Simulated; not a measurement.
**MoC (triplet): correlated methods under varied settings at distance Mo1–C2 = 1.456 Å**

Aim: run MoC (triplet) at one geometry under a spread of methods and options, and see what each costs and gives.

Program: an electronic-structure code, Gaussian basis. Level of theory: the settings change from run to run. These are calculated values, not measurements.

34 further runs of the same task are left out: 9 for a known fault of the program, 20 that didn't finish, 5 set aside as unsound or not needed.

## Step 1: What is computed

The geometry derives from a PBE0/def2-TZVP stationary point (not a proven minimum). One bond is set to the value named and the two fragments are kept rigid. No spin-orbit coupling is included. Elements past krypton take def2 core potentials.

2 atoms, charge 0, spin multiplicity 3.

Atoms are counted from 1 here; the program's logs count them from 0.

Bond lengths: Mo1–C2 1.456 Å.

Geometry (Å):

```
Mo    0.0000    0.0000    0.0000
C     0.0000    0.0000    1.4560
```

## Step 2: HF/def2-SVP

The input, in.yaml:

```yaml
crystal:
  periodic: [false, false, false]
  atoms:
    - {symbol: Mo, position_ang: [0.000000, 0.000000, 0.000000]}
    - {symbol: C, position_ang: [0.000000, 0.000000, 1.456000]}
basis:
  gaussian: {orbitals: def2-SVP}
magnetization: {spin_polarized: false, initial_magnetization: 2}
hamiltonian: {xc: hf}
output: {orbitals: {seedname: orbitals}}
```

The run is started by

```bash
$ dft run in.yaml --threads 1 --pin off --events-out ev --progress --plain --max-ram 2393MiB
```

The program printed:

```text
Functional definition: HF
  name "HF"
  cite "Fock, Z. Phys. 61, 126 (1930) doi:10.1007/BF01340294"
  parent pbe
  exchange = exact_x
  correlation = 0
473 factors; integrals over basis functions are off by at most 9.0e-4 eV
mean field evaluation 1: about -2856.5945 eV, gradient 3.9e1 eV
mean field evaluation 2: about -2856.7281 eV, gradient 3.8e1 eV
mean field evaluation 4: about -2860.2170 eV, gradient 4.9e0 eV
mean field evaluation 8: about -2860.3563 eV, gradient 1.2e-1 eV
mean field evaluation 16: about -2800.2624 eV, gradient 2.3e2 eV
mean field evaluation 32: about -2856.6342 eV, gradient 1.3e0 eV
mean field evaluation 64: about -2860.5567 eV, gradient 9.7e-1 eV
mean field evaluation 96: about -2856.6268 eV, gradient 1.2e0 eV
mean field evaluation 128: about -2856.5913 eV, gradient 4.3e0 eV
mean field -2860.59835772 eV, -105.1250506629 hartree, gradient 1.2e-5 eV, S^2 2.000000; 3 other end points of the search recorded, 0 dependent functions left out
reference -2860.59835772 eV, -105.1250506629 hartree; 11, 9 occupied and 34, 36 virtual orbitals, 473 factors
Total energy: -2860.59835772 eV, -105.1250506629 hartree
```

Run time: 0.72 s. Hardware: 1 thread of Arm Neoverse V1, shared host.

## Step 3: CCSD on ROHF/def2-SVP

Changes to in.yaml since step 2:

```diff
@@ -8,3 +8,3 @@
 magnetization: {spin_polarized: false, initial_magnetization: 2}
-hamiltonian: {xc: hf}
-output: {orbitals: {seedname: orbitals}}
+correlation: {method: ccsd, electrons: outside_noble_gas}
+output: {forces: true}
```

Same command.

The program printed, shortened:

```text
Functional definition: HF
  name "HF"
  cite "Fock, Z. Phys. 61, 126 (1930) doi:10.1007/BF01340294"
  parent pbe
[...]
473 factors; integrals over basis functions are off by at most 9.0e-4 eV
[...]
mean field -2860.59835772 eV, -105.1250506629 hartree, gradient 1.4e-6 eV, S^2 2.000000; 16 other end points of the search recorded, 0 dependent functions left out
[...]
determinant -2860.59835772 eV, -105.1250506629 hartree, with singles and doubles -2867.98165214 eV, -105.3963817282 hartree
determinant -2860.35638088 eV, -105.1161581782 hartree, with singles and doubles -2867.50386201 eV, -105.3788232649 hartree
determinant -2858.46061798 eV, -105.0464901767 hartree, with singles and doubles -2865.53244885 eV, -105.3063751675 hartree
determinant -2858.44468996 eV, -105.0459048326 hartree, with singles and doubles -2865.52656557 eV, -105.3061589612 hartree
[...]
determinant -2860.59835772 eV, -105.1250506629 hartree, with singles and doubles -2867.98327386 eV, -105.3964413256 hartree
determinant -2860.35638088 eV, -105.1161581782 hartree, with singles and doubles -2867.50415235 eV, -105.3788339348 hartree
5 core orbitals not correlated: weight in the atoms' cores, before any rotation towards them, 0.982 or more for the frozen orbitals, at most 0.011 for the correlated occupied ones
reference -2860.59835772 eV, -105.1250506629 hartree; 6, 4 occupied and 34, 36 virtual orbitals, 473 factors
second order -7.55295480 eV of doubles, -0.04081687 eV of singles
cycle   1  -7.38491451 eV  change    1.6e-6 eV  update   2.2e-6
[...]
cycle   4  -7.38491263 eV  change   -1.7e-7 eV  update   3.5e-7
[...]
Total energy: -2867.98327035 eV, -105.3964411963 hartree
Atom 0 at     0.000000     0.000000     0.000000 Å, force    -0.000000    -0.000000   -17.225740 eV/Å
Atom 1 at     0.000000     0.000000     1.456000 Å, force    -0.000000     0.000000    17.225740 eV/Å
Dipole moment:     0.000000     0.000000    -1.090258 e Å
```

Wall time 9.5 s (1 thread of Arm Neoverse V1, shared host).

From the report: correlation -7.3849 eV; T1 0.043; largest double amplitude 0.05.

## Step 4: CASSCF(2,5)/def2-SVP

Changes to in.yaml since step 3:

```diff
@@ -8,3 +8,2 @@
 magnetization: {spin_polarized: false, initial_magnetization: 2}
-correlation: {method: ccsd, electrons: outside_noble_gas}
-output: {forces: true}
+correlation: {active_space: {window: {electrons: 2, orbitals: 5}}}
```

Launched as before.

The program printed, shortened:

```text
Functional definition: HF
  name "HF"
  cite "Fock, Z. Phys. 61, 126 (1930) doi:10.1007/BF01340294"
  parent pbe
[...]
473 factors; integrals over basis functions are off by at most 9.0e-4 eV
[...]
mean field -2860.59835772 eV, -105.1250506629 hartree, gradient 2.7e-6 eV, S^2 2.000000; 13 other end points of the search recorded, 0 dependent functions left out
reference -2860.59835772 eV, -105.1250506629 hartree; 11, 9 occupied and 34, 36 virtual orbitals, 473 factors
state -2860.72344045 eV, -105.1296473684 hartree
Total energy: -2860.72344045 eV, -105.1296473684 hartree
```

Wall time 11 s (1 thread of Arm Neoverse V1, shared host).

From the report: 25 determinants; active occupations 1.00, 1.00, 0.00, 0.00, 0.00.

## Step 5: CASSCF(6,6)/def2-SVP

Changes to in.yaml since step 4:

```diff
@@ -8,2 +8,4 @@
 magnetization: {spin_polarized: false, initial_magnetization: 2}
-correlation: {active_space: {window: {electrons: 2, orbitals: 5}}}
+correlation: {active_space: {window: {electrons: 6, orbitals: 6}}}
+scf: {lower_state_search: light}
+output: {forces: true}
```

The command is unchanged.

The program printed, shortened:

```text
Functional definition: HF
  name "HF"
  cite "Fock, Z. Phys. 61, 126 (1930) doi:10.1007/BF01340294"
  parent pbe
[...]
473 factors; integrals over basis functions are off by at most 9.0e-4 eV
[...]
mean field -2860.59835772 eV, -105.1250506629 hartree, gradient 2.7e-6 eV, S^2 2.000000; 13 other end points of the search recorded, 0 dependent functions left out
reference -2860.59835772 eV, -105.1250506629 hartree; 11, 9 occupied and 34, 36 virtual orbitals, 473 factors
state -2862.37319135 eV, -105.1902745960 hartree
[...]
Total energy: -2862.37319135 eV, -105.1902745960 hartree
Atom 0 at     0.000000     0.000000     0.000000 Å, force     0.000000    -0.000000   -15.603222 eV/Å
Atom 1 at     0.000000     0.000000     1.456000 Å, force    -0.000000     0.000000    15.603222 eV/Å
Dipole moment:     0.000000     0.000000    -1.170149 e Å
```

Run time: 4 s. Hardware: 1 thread of Arm Neoverse V1, shared host.

From the report: 400 determinants; active occupations 1.94, 1.94, 1.00, 1.00, 0.06, 0.06.

## Step 6: CCSD(T) on ROHF/def2-SVP

The input, in.yaml:

```yaml
crystal:
  periodic: [false, false, false]
  atoms:
    - {symbol: Mo, position_ang: [0.000000, 0.000000, 0.000000]}
    - {symbol: C, position_ang: [0.000000, 0.000000, 1.456000]}
basis:
  gaussian: {orbitals: def2-SVP, point_charges: [{charge: -1.00, position_ang: [4.434, -0.963, 0.586]}]}
magnetization: {spin_polarized: false, initial_magnetization: 2}
correlation: {method: ccsd_t, electrons: outside_noble_gas}
scf: {lower_state_search: full}
```

Launched as before.

The program printed, shortened:

```text
Functional definition: HF
  name "HF"
  cite "Fock, Z. Phys. 61, 126 (1930) doi:10.1007/BF01340294"
  parent pbe
[...]
473 factors; integrals over basis functions are off by at most 9.0e-4 eV
[...]
mean field -2860.66426765 eV, -105.1274728083 hartree, gradient 5.0e-9 eV, S^2 2.000000; 30 other end points of the search recorded, 0 dependent functions left out
[...]
determinant -2860.66426765 eV, -105.1274728083 hartree, with singles and doubles -2867.77844926 eV, -105.3889141602 hartree
determinant -2860.66138354 eV, -105.1273668193 hartree, with singles and doubles -2868.05551851 eV, -105.3990962672 hartree
determinant -2860.65880605 eV, -105.1272720981 hartree, with singles and doubles -2867.77049318 eV, -105.3886217799 hartree
determinant -2860.52294168 eV, -105.1222791746 hartree, with singles and doubles -2867.92620988 eV, -105.3943442629 hartree
[...]
determinant -2860.66426765 eV, -105.1274728083 hartree, with singles and doubles -2867.77220302 eV, -105.3886846153 hartree
determinant -2860.66138354 eV, -105.1273668193 hartree, with singles and doubles -2868.05728213 eV, -105.3991610792 hartree
determinant -2860.65880605 eV, -105.1272720981 hartree, with singles and doubles -2867.77055946 eV, -105.3886242154 hartree
determinant -2860.52294168 eV, -105.1222791746 hartree, with singles and doubles -2868.03565552 eV, -105.3983663161 hartree
[...]
5 core orbitals not correlated: weight in the atoms' cores, before any rotation towards them, 0.982 or more for the frozen orbitals, at most 0.011 for the correlated occupied ones
reference -2860.66138354 eV, -105.1273668193 hartree; 6, 4 occupied and 34, 36 virtual orbitals, 473 factors
second order -7.57007052 eV of doubles, -0.04042787 eV of singles
cycle   1  -7.39589794 eV  change    6.5e-7 eV  update   3.0e-6
perturbative correction -0.36694556 eV, -0.0134850007 hartree
Total energy: -2868.42422705 eV, -105.4126460562 hartree
```

It took 14 s on 1 thread of Arm Neoverse V1, shared host.

From the report: correlation -7.7628 eV; T1 0.045; largest double amplitude 0.05.

## Step 7: All runs side by side

| level | correlated | functions | energy (eV) | time |
| --- | --- | --- | --- | --- |
| HF/def2-SVP |  | 45 | -2860.5984 | 0.72 s |
| CCSD on ROHF/def2-SVP | outside noble gas | 45 | -2867.9833 | 9.5 s |
| CASSCF(2,5)/def2-SVP |  | 45 | -2860.7234 | 11 s |
| CASSCF(6,6)/def2-SVP |  | 45 | -2862.3732 | 4 s |
| CCSD(T) on ROHF/def2-SVP (beside a point charge) | outside noble gas | 45 | -2868.4242 | 14 s |

## Step 8: Outcome

```
quantity                                                   value
    runs                                                       5
quickest                                     HF/def2-SVP, 0.72 s
 slowest  CCSD(T) on ROHF/def2-SVP (beside a point charge), 14 s
```

What this shows: Total energies in different bases, with other cores or another treatment of relativity can't be set against each other. CCSD(T) on ROHF/def2-SVP (beside a point charge) took 19 times as long as HF/def2-SVP; the jobs differ in more than the method.
